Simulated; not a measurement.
# RbVF3: magnetic states, part 3 of 4

This session on RbVF3 sets out to find which magnetic order is lowest.

DFT PBE, scalar-relativistic, plane waves, PAW for the base; runs at other levels say so in their headings and inputs. The steps go on from the part before.

## 7. Start: ferromagnetic, with U = 4 eV

Input file input.yaml:

```yaml
crystal:
  lattice:
    - [4.182, 0.0, 0.0]
    - [0.0, 4.182, 0.0]
    - [0.0, 0.0, 4.182]
  atoms:
    - { symbol: Rb, position: [0.0, 0.0, 0.0] }
    - { symbol: V, position: [0.5, 0.5, 0.5], spin: 2.0 }
    - { symbol: F, position: [0.5, 0.5, 0.0] }
    - { symbol: F, position: [0.0, 0.5, 0.5] }
    - { symbol: F, position: [0.5, 0.0, 0.5] }
basis:
  ecutwfc: 420
kpoints:
  mp_grid: { grid: [8, 8, 8] }
hamiltonian:
  xc: pbe
  hubbard: { sites: [{ species: V, l: d, u_eff: 4.0 }] }
scf:
  occupations: { method: gaussian, width: 0.05 }
output:
  forces: true
  stress: true
  eigenvalues: true
  populations: true
  write_density: true
  write_potential: true
  elf: true
  volumetric_format: npy
magnetization:
  spin_polarized: true
```

Run with:

```bash
dft run input.yaml --threads 1 --pin off --max-ram 2560MiB --backend cpu --events-out ev --progress --plain --runs-dir out
```

What it wrote:

```text
Warning: RAYON_NUM_THREADS=1 ignored (pool sized by the plan → 1); use --threads N
Rb: projections on atomic orbitals take those of the free atom [Ar 3d10] 4s2 4p6 5s1, of charge +0.00 (hamiltonian.pseudopotentials.projection_atoms); the dataset's partial waves leave at most 2.5e-6 of an orbital's norm unspanned inside its sphere
V: projections on atomic orbitals take those of the free atom [Ne] 3s2 3p6 3d3 4s2, of charge +0.00 (hamiltonian.pseudopotentials.projection_atoms); the dataset's partial waves leave at most 5.8e-7 of an orbital's norm unspanned inside its sphere
F: projections on atomic orbitals take those of the free atom [He] 2s2 2p5, of charge +0.00 (hamiltonian.pseudopotentials.projection_atoms); the dataset's partial waves leave at most 1.6e-8 of an orbital's norm unspanned inside its sphere
Engine: dft, aarch64-unknown-linux-gnu
Pseudopotentials: kind: paw
Pseudopotential: Rb, paw, valence charge 9, recommended cutoff 420 eV (normal), Rb.paw
Pseudopotential: V, paw, valence charge 13, recommended cutoff 420 eV (normal), V.paw
Pseudopotential: F, paw, valence charge 7, recommended cutoff 420 eV (normal), F.paw
Functional definition: PBE
  parameter kappa = 0.804
  parameter beta = 0.06672455060314922
  exchange = pbe_x(kappa = kappa, mu = beta*pi^2/3)
  correlation = pbe_c(beta = beta)
Crystal: 5 atoms, lattice volume = 73.140 Å³
Basis set: ecut = 420 eV, 1365 PW (Γ), exchange–correlation on 60×60×60 points (8 copies of the dense FFT grid, shifted against one another)
Bands: 28, of which v1, the nominal top of the filled ones, is band 22 counted from 1 (21 counted from 0)
Symmetry: 48 space group operations
Space group: Pm-3m (ITA 221), of the structure as read, at distance tolerance 4.2e-5 Å
Magnetic group: BNS 221.92 (UNI 1594), of the structure as read, at distance tolerance 4.2e-5 Å
k-points: 35 of 512
Non-local potential: Rb, projectors of the file, l = 0: 3, l = 1: 2, l = 2: 2
Non-local potential: V, projectors of the file, l = 0: 3, l = 1: 2, l = 2: 3, l = 3: 1
Non-local potential: F, projectors of the file, l = 0: 2, l = 1: 2, l = 2: 1
PAW form: soft (Blöchl's): semilocal exchange-correlation on the pseudo side does not see the compensation charge
PAW one-centre angular grid: Rb, 110 points (default); XC on 64 Gauss nodes
PAW one-centre angular grid: V, 590 points (default); XC on 64 Gauss nodes
PAW one-centre angular grid: F, 110 points (default); XC on 64 Gauss nodes
Initial density: superposition of atomic densities (chi_scale 0.1, normalization cell, long waves kept (reshape's long-wave potential 0.00 eV rms))
Starting moments: Σ|m| = 2 μB on 1 of 5 sites
Initial wavefunctions: pseudopotential atomic-orbital guess
Functional: x = pbe(κ = 0.804, μ = 0.2195149727645171), c = pbe(β = 0.06672455060314922)
SCF iter   1: F=—  HF=-8614.826413 eV  |F-HF|=—  |Δ(HF+E_count)|=         —  Δρ=1.84e-1 (↑1.84e-1 ↓1.05e-1)  dr2=5.67e1  dr2_m=1.95e0  M=3.000 μB ∫|m|=3.523 μB  β_m=1.00  ethr=3.10e-3  ⟨swp⟩=6.3  Hψ=8329  notcnv=0
preconditioner: auto → Kerker (q_TF=auto, 2.497 Å⁻¹)  [metal: Δε(μ)=0.006 eV  Ē_g=11.468 eV  σ=0.050 eV  W_gap=0.07  n_scr=18 (ndim 8)  ℏωp=24.9 eV  f_vac=0.000  D(μ)=5.41/eV (n_scr^D=56)]
spin=Collinear: Kerker preconditioning applied to the charge; magnetization (m = ρ↑ − ρ↓) channel mixes plain (no charge-response kernel on spin).
SCF iter   2: F=—  HF=-8607.163264 eV  |F-HF|=—  |Δ(HF+E_count)|=    7.66e0  Δρ=3.72e-2 (↑3.72e-2 ↓2.79e-2)  dr2=2.66e0  dr2_m=1.76e-1  M=3.000 μB ∫|m|=3.198 μB  β_m=1.00  ethr=3.10e-3  ⟨swp⟩=3.7  Hψ=4919  notcnv=0  defer=112
preconditioner: auto → Resta (q_TF=auto, 2.497 Å⁻¹)  ε∞=4.2  [insulator: Δε(μ)=0.277 eV  Ē_g=13.847 eV  σ=0.050 eV  W_gap=1.00  n_scr=18 (ndim 8)  ℏωp=24.9 eV  f_vac=0.000  D(μ)=0.00/eV (n_scr^D=0)  ε∞_Penn≈4.2]
spin=Collinear: Resta preconditioning applied to the charge; magnetization (m = ρ↑ − ρ↓) channel mixes plain (no charge-response kernel on spin).
SCF iter   3: F=—  HF=-8607.790517 eV  |F-HF|=—  |Δ(HF+E_count)|=   6.27e-1  Δρ=2.26e-2 (↑2.26e-2 ↓1.62e-2)  dr2=1.02e0  dr2_m=2.11e-2  M=3.000 μB ∫|m|=3.127 μB  β_m=1.00  ethr=3.10e-3  ⟨swp⟩=2.8  Hψ=3025  notcnv=0  defer=123
SCF iter   4: F=—  HF=-8608.031954 eV  |F-HF|=—  |Δ(HF+E_count)|=   2.41e-1  Δρ=9.83e-3 (↑9.83e-3 ↓5.30e-3)  dr2=8.63e-2  dr2_m=8.45e-3  M=3.000 μB ∫|m|=3.082 μB  β_m=0.30  ethr=2.37e-3  ⟨swp⟩=3.5  Hψ=4460  notcnv=0  defer=121
SCF iter   5: F=—  HF=-8608.304973 eV  |F-HF|=—  |Δ(HF+E_count)|=   2.73e-1  Δρ=5.24e-3 (↑5.24e-3 ↓3.06e-3)  dr2=2.57e-2  dr2_m=3.17e-3  M=3.000 μB ∫|m|=3.075 μB  β_m=1.00  ethr=2.01e-4  ⟨swp⟩=2.5  Hψ=3045  notcnv=0  defer=106
SCF iter   6: F=—  HF=-8608.450321 eV  |F-HF|=—  |Δ(HF+E_count)|=   1.45e-1  Δρ=1.77e-3 (↑1.77e-3 ↓1.72e-3)  dr2=4.22e-3  dr2_m=1.28e-4  M=3.000 μB ∫|m|=3.069 μB  β_m=1.00  ethr=5.97e-5  ⟨swp⟩=2.8  Hψ=3629  notcnv=0  defer=106
SCF iter   7: F=—  HF=-8608.514104 eV  |F-HF|=—  |Δ(HF+E_count)|=   6.38e-2  Δρ=8.39e-4 (↑8.39e-4 ↓5.10e-4)  dr2=1.02e-3  dr2_m=5.92e-5  M=3.000 μB ∫|m|=3.061 μB  β_m=0.30  ethr=9.81e-6  ⟨swp⟩=2.0  Hψ=3945  notcnv=0  defer=106
SCF iter   8: F=—  HF=-8608.547180 eV  |F-HF|=—  |Δ(HF+E_count)|=   3.31e-2  Δρ=7.98e-4 (↑7.98e-4 ↓3.09e-4)  dr2=7.74e-4  dr2_m=8.08e-5  M=3.000 μB ∫|m|=3.058 μB  β_m=0.30  ethr=2.38e-6  ⟨swp⟩=2.0  Hψ=2434  notcnv=0  defer=106
SCF iter   9: F=—  HF=-8608.563656 eV  |F-HF|=—  |Δ(HF+E_count)|=   1.65e-2  Δρ=4.25e-4 (↑4.25e-4 ↓2.91e-4)  dr2=4.74e-5  dr2_m=7.34e-5  M=3.000 μB ∫|m|=3.056 μB  β_m=0.30  ethr=1.80e-6  ⟨swp⟩=2.4  Hψ=3068  notcnv=0  defer=106
SCF iter  10: F=—  HF=-8608.572084 eV  |F-HF|=—  |Δ(HF+E_count)|=   8.43e-3  Δρ=5.25e-4 (↑5.25e-4 ↓1.35e-4)  dr2=1.13e-4  dr2_m=6.68e-5  M=3.000 μB ∫|m|=3.054 μB  β_m=0.30  ethr=1.10e-7  ⟨swp⟩=2.3  Hψ=3444  notcnv=0  defer=106
Mixer restart at iter 10: flushing history
spin-set hold released at iteration 10 (site moments contracting): the magnetisation degrees of freedom join the quasi-Newton model from the next iteration; the mixer history was flushed
SCF iter  11: F=—  HF=-8608.576318 eV  |F-HF|=—  |Δ(HF+E_count)|=   4.23e-3  Δρ=4.14e-4 (↑4.14e-4 ↓1.70e-4)  dr2=5.32e-5  dr2_m=5.40e-5  M=3.000 μB ∫|m|=3.052 μB  β_m=0.65  ethr=1.10e-7  ⟨swp⟩=2.6  Hψ=3084  notcnv=0  defer=106
SCF iter  12: F=—  HF=-8608.580670 eV  |F-HF|=—  |Δ(HF+E_count)|=   4.35e-3  Δρ=1.74e-4 (↑1.74e-4 ↓5.14e-5)  dr2=1.53e-5  dr2_m=7.80e-6  M=3.000 μB ∫|m|=3.049 μB  β_m=0.72  ethr=1.10e-7  ⟨swp⟩=2.0  Hψ=3460  notcnv=0  defer=106
SCF iter  13: F=—  HF=-8608.580671 eV  |F-HF|=—  |Δ(HF+E_count)|=   9.94e-7  Δρ=8.77e-5 (↑4.29e-5 ↓8.77e-5)  dr2=4.55e-6  dr2_m=1.39e-6  M=3.000 μB ∫|m|=3.048 μB  β_m=0.75  ethr=3.56e-8  ⟨swp⟩=2.0  Hψ=2833  notcnv=0  defer=106
SCF iter  14: F=—  HF=-8608.580671 eV  |F-HF|=—  |Δ(HF+E_count)|=   3.48e-7  Δρ=2.11e-5 (↑2.11e-5 ↓6.90e-6)  dr2=3.38e-7  dr2_m=7.32e-8  M=3.000 μB ∫|m|=3.048 μB  β_m=0.85  ethr=1.06e-8  ⟨swp⟩=2.2  Hψ=2969  notcnv=0  defer=106
iter 15 met the thresholds in force, and the SCF goes on: an eigenvalue changes by 0.29 meV, over its tolerance of 0.07 meV (output.eigenvalues, Limitations)
SCF iter  15: F=-8608.580671 eV  HF=-8608.580671 eV  |F-HF|=8.73e-9  |Δ(HF+E_count)|=   1.47e-8  Δρ=3.42e-6 (↑2.60e-6 ↓3.42e-6)  dr2=3.31e-8  dr2_m=9.89e-10  M=3.000 μB ∫|m|=3.048 μB  β_m=0.92  ethr=2.33e-10  ⟨swp⟩=15.2  Hψ=13800  notcnv=0
SCF iter  16: F=-8608.580671 eV  HF=-8608.580671 eV  |F-HF|=1.06e-9  |Δ(HF+E_count)|=   1.84e-9  Δρ=1.69e-6 (↑1.69e-6 ↓1.22e-6)  dr2=4.29e-9  dr2_m=2.31e-10  M=3.000 μB ∫|m|=3.048 μB  ethr=7.70e-11  ⟨swp⟩=5.0  Hψ=10793  notcnv=0
SCF 1 converged in 16 iterations: F = -8608.580671 eV  dr2 = 4.29e-9
Symmetry: 8 space group operations
k-points: 90 of 512
Initial density: read from a saved state, or passed on in memory by an earlier SCF of this step, an earlier step, the calling program or the single point that the run made first
Starting moments: Σ|m| = 2 μB on 1 of 5 sites; this step starts from the density that it was given
Initial wavefunctions: those read from a saved state, or passed on in memory by an earlier step or the calling program
iter 1 solved again at ethr=9.99e-12 eV; its pass at ethr=2.33e-6 eV (dr2=4.29e-9 eV) is discarded
SCF iter   1: F=—  HF=-8608.580671 eV  |F-HF|=—  |Δ(HF+E_count)|=         —  Δρ=1.69e-6 (↑1.69e-6 ↓1.22e-6)  dr2=4.29e-9  dr2_m=2.31e-10  M=3.000 μB ∫|m|=3.048 μB  ethr=9.99e-12  ⟨swp⟩=1.0  Hψ=25099  notcnv=0
preconditioner: auto → Resta (q_TF=auto, 2.497 Å⁻¹)  ε∞=3.6  [insulator: Δε(μ)=3.158 eV  Ē_g=16.027 eV  σ=0.050 eV  W_gap=1.00  n_scr=18 (ndim 8)  ℏωp=25.7 eV  f_vac=0.037  D(μ)=0.00/eV (n_scr^D=0)  ε∞_Penn≈3.6]
spin=Collinear: Resta preconditioning applied to the charge; magnetization (m = ρ↑ − ρ↓) channel mixes plain (no charge-response kernel on spin).
an SCF along what the orbitals of the run's state read of its open shells (or to have them read: on a GPU, or by another smearing), with 40 of the crystal's symmetry operations given up (90 k-points in place of 35), reached no lower state that the run goes on to. This is no proof of a minimum
SCF converged after 16 iterations
an eigenvalue changed by more than its tolerance at an iteration that met the thresholds in force, so the SCF went on 1 time: the last check found none over its tolerance
Magnetization: 3.0000 μB (23.0000 up, 20.0000 down)
Absolute magnetization: 3.0497 μB (∫|ρ↑−ρ↓|, with the PAW one-centre terms)
Spin contamination: 0.0034 ħ² per cell (⟨S²⟩ above its minimum at these occupations)
Per-site moments (μB) at R_I (Å): [(0.0037172486821267256, 1.2198122305553836), (2.268274756660993, 0.8625375000000001), (0.019743515122386954, 0.8625375000000001), (0.019743515122386774, 0.8625375000000001), (0.01974351512238694, 0.8625375000000001)]
Free energy (F): -8608.580671 eV
Harris-Foulkes:  -8608.580671 eV  (|F-HF|=1.06e-9)
Internal energy: -8608.580671 eV  (E = F + TS)
E sigma→0 (E₀):  -8608.580671 eV
Fermi energy:    9.040763 eV
--- Per-component energies (eV) ---
  E_band       = -366.316689
  E_kinetic    = 1150.199544
  E_local      = -3684.207251  (includes V_loc(G=0)·N_el)
  E_nonlocal   = 356.298560
  E_hartree    = 1432.679086
  E_xc         = -500.355184
  E_vxc        = -608.821508  (∫ρ·V_xc dr)
  E_hubbard    = 0.898879  (on-site DFT+U / exact-exchange correction)
  E_vhub       = -5.150569  (the Hubbard potential's part of the band-sum identity)
  E_paw        = -4337.672444  (= ΣΔE_a)
  E_vpaw       = -439.998511  (= ΣTr[D̂ρ^β])
  E_aug_tail   = 0.006281  (compensation charges beyond the density's cutoff)
  E_ewald      = -3026.428141
  E_smearing   = -0.000000  (= −TS)
  E_closure    = 0.000000  (closes the sum)
  Σ components = -8608.580671   (vs F -8608.580671, Δ=0.00e0)
--- Forces (eV/Å), atoms counted from 1 ---
  atom   1  Rb    -0.00000000    -0.00000000     0.00000000
  atom   2  V      0.00000000    -0.00000000     0.00000000
  atom   3  F     -0.00000000    -0.00000000     0.00000000
  atom   4  F      0.00000000     0.00000000     0.00000000
  atom   5  F     -0.00000000    -0.00000000    -0.00000000
  max |Σ_I F_I| component: 1.44e-28 eV/Å
--- Stress (GPa, compression-positive) ---
        5.002189      -0.000000       0.000000
        0.000000       5.002189       0.000000
        0.000000       0.000000       5.002189
  P = ⅓ Tr σ = 5.0022 GPa (50.022 kbar)
--- Band table (eV; the first three rows and the last of 70) ---
  k-point 0 ↑: bands = ["-56.1934", "-30.1125", "-30.1125", "-30.1125", "-18.6033", "-16.0965", "-15.7362", "-15.7362", "-2.7107", "-2.7107", "-2.7107", "1.8622", "1.8622", "1.8622", "3.0378", "3.0378", "3.0378", "3.3399", "3.3399", "3.3399", "6.0268", "6.0268", "6.0268", "10.6193", "11.4356", "11.4356", "13.4313", "13.4313"]
  k-point 1 ↑: bands = ["-56.1934", "-30.1159", "-30.1124", "-30.1124", "-18.5937", "-16.0882", "-15.7387", "-15.7357", "-2.7121", "-2.6982", "-2.6982", "1.7775", "1.8595", "1.8595", "2.9567", "2.9567", "3.0069", "3.1834", "3.2875", "3.2875", "6.0336", "6.1771", "6.1771", "10.8834", "11.4413", "11.6057", "13.5567", "13.6316"]
  k-point 2 ↑: bands = ["-56.1932", "-30.1242", "-30.1122", "-30.1122", "-18.5702", "-16.0720", "-15.7419", "-15.7345", "-2.7149", "-2.6676", "-2.6676", "1.5762", "1.8533", "1.8533", "2.7602", "2.7602", "2.8454", "2.9361", "3.1959", "3.1959", "6.0500", "6.5092", "6.5092", "11.4395", "11.4537", "12.1093", "13.8745", "14.1373"]
  k-point 34 ↓: bands = ["-53.5229", "-27.5139", "-27.5139", "-27.5139", "-18.4785", "-15.7047", "-15.7047", "-15.7047", "-3.0164", "-3.0164", "-3.0164", "0.6310", "1.8620", "1.8620", "2.5365", "2.5365", "2.5365", "3.6161", "3.6161", "3.6161", "13.8893", "13.8893", "13.8893", "13.8953", "13.8953", "13.8953", "14.6152", "14.6152"]
Occupation matrices written to <dir>
--- Löwdin populations: 5 sites ---
  site symbol       q [e]    m [muB]
     0     Rb      8.1481     0.0047
     1      V     11.7788     2.9381
     2      F      7.6431     0.0142
     3      F      7.6431     0.0142
     4      F      7.6431     0.0142
  spilling = 0.003346 (of n_electrons = 43.000000)
```

Run time: 27 s. Hardware: 1 thread of Arm Neoverse V2, shared host; peak memory 0.86 GiB.

Site by site:

```csv
atom,moment in the atom's sphere (μB),Löwdin electrons
Rb1,0.00,8.15
V2,2.27,11.78
F3,0.02,7.64
F4,0.02,7.64
F5,0.02,7.64
```

Density in a lattice plane of the grid's cell (edges 4.18 and 4.18 Å, at 0.500 of the third edge), which holds V and F.

Ten even steps from '0' (0.01 e/Å³) to '9' (15.10 e/Å³):
```
000000000135653100000000
000000000012321000000000
000000000001110000000000
000000000000000000000000
000000000000000000000000
000000000000000000000000
110000000011111000000001
321000000134443100000012
653100000257875200000135
874200000368986300000247
653100000257875200000135
321000000134443100000012
110000000011111000000001
000000000000000000000000
000000000000000000000000
000000000000000000000000
000000000001110000000000
000000000012321000000000
000000000135653100000000
000000000247874200000000
```
Columns run along the first of these edges and rows up along the second, over one cell in 24 and 20 even steps from the bottom left corner. Atoms in the plane (fractional): V at (0.50, 0.50), F at (0.50, 0.00), F at (0.00, 0.50).

ELF in the same plane.

Values, 12 rows by 12 columns:
```
0.01 0.01 0.04 0.34 0.74 0.79 0.72 0.79 0.74 0.34 0.04 0.01
0.07 0.04 0.02 0.11 0.40 0.64 0.71 0.64 0.40 0.11 0.02 0.04
0.46 0.34 0.11 0.05 0.08 0.10 0.11 0.10 0.08 0.05 0.11 0.34
0.80 0.74 0.40 0.08 0.21 0.37 0.32 0.37 0.21 0.08 0.40 0.74
0.72 0.79 0.64 0.10 0.37 0.74 0.73 0.74 0.37 0.10 0.64 0.79
0.48 0.72 0.71 0.11 0.32 0.73 0.71 0.73 0.32 0.11 0.71 0.72
0.72 0.79 0.64 0.10 0.37 0.74 0.73 0.74 0.37 0.10 0.64 0.79
0.80 0.74 0.40 0.08 0.21 0.37 0.32 0.37 0.21 0.08 0.40 0.74
0.46 0.34 0.11 0.05 0.08 0.10 0.11 0.10 0.08 0.05 0.11 0.34
0.07 0.04 0.02 0.11 0.40 0.64 0.71 0.64 0.40 0.11 0.02 0.04
0.01 0.01 0.04 0.34 0.74 0.79 0.72 0.79 0.74 0.34 0.04 0.01
0.00 0.01 0.07 0.46 0.80 0.72 0.48 0.72 0.80 0.46 0.07 0.01
```
Columns run along the first of these edges and rows up along the second, over one cell in 12 and 12 even steps from the bottom left corner. Atoms in the plane (fractional): V at (0.50, 0.50), F at (0.50, 0.00), F at (0.00, 0.50).

Both are smooth fields of the valence electrons: close to the nuclei they are not physical.

Spin density (up less down) in a lattice plane of the grid's cell (edges 4.18 and 4.18 Å, at 0.500 of the third edge), which holds V and F.

Ten even steps from '0' (-0.04 e/Å³) to '9' (3.15 e/Å³):
```
000000000000000000000000
000000000000000000000000
000000000000000000000000
000000000000000000000000
000000000000000000000000
000000000000000000000000
000000000111011100000000
000000000233433200000000
000000000257875200000000
000000000258985200000000
000000000257875200000000
000000000233433200000000
000000000111011100000000
000000000000000000000000
000000000000000000000000
000000000000000000000000
000000000000000000000000
000000000000000000000000
000000000000000000000000
000000000000000000000000
```
Columns run along the first of these edges and rows up along the second, over one cell in 24 and 20 even steps from the bottom left corner. Atoms in the plane (fractional): V at (0.50, 0.50), F at (0.50, 0.00), F at (0.00, 0.50).

The highest ELF values outside the cores: 0.82 in the shell around F, 0.5 Å from F.

This run gives -1721.7161 eV/atom at zero smearing, pressure 5.00 GPa and a gap of 3.16 eV on the mesh. Site moments in spheres: V +2.27 μB; cell moment 3.00 μB.

[end of part 3 of 4]
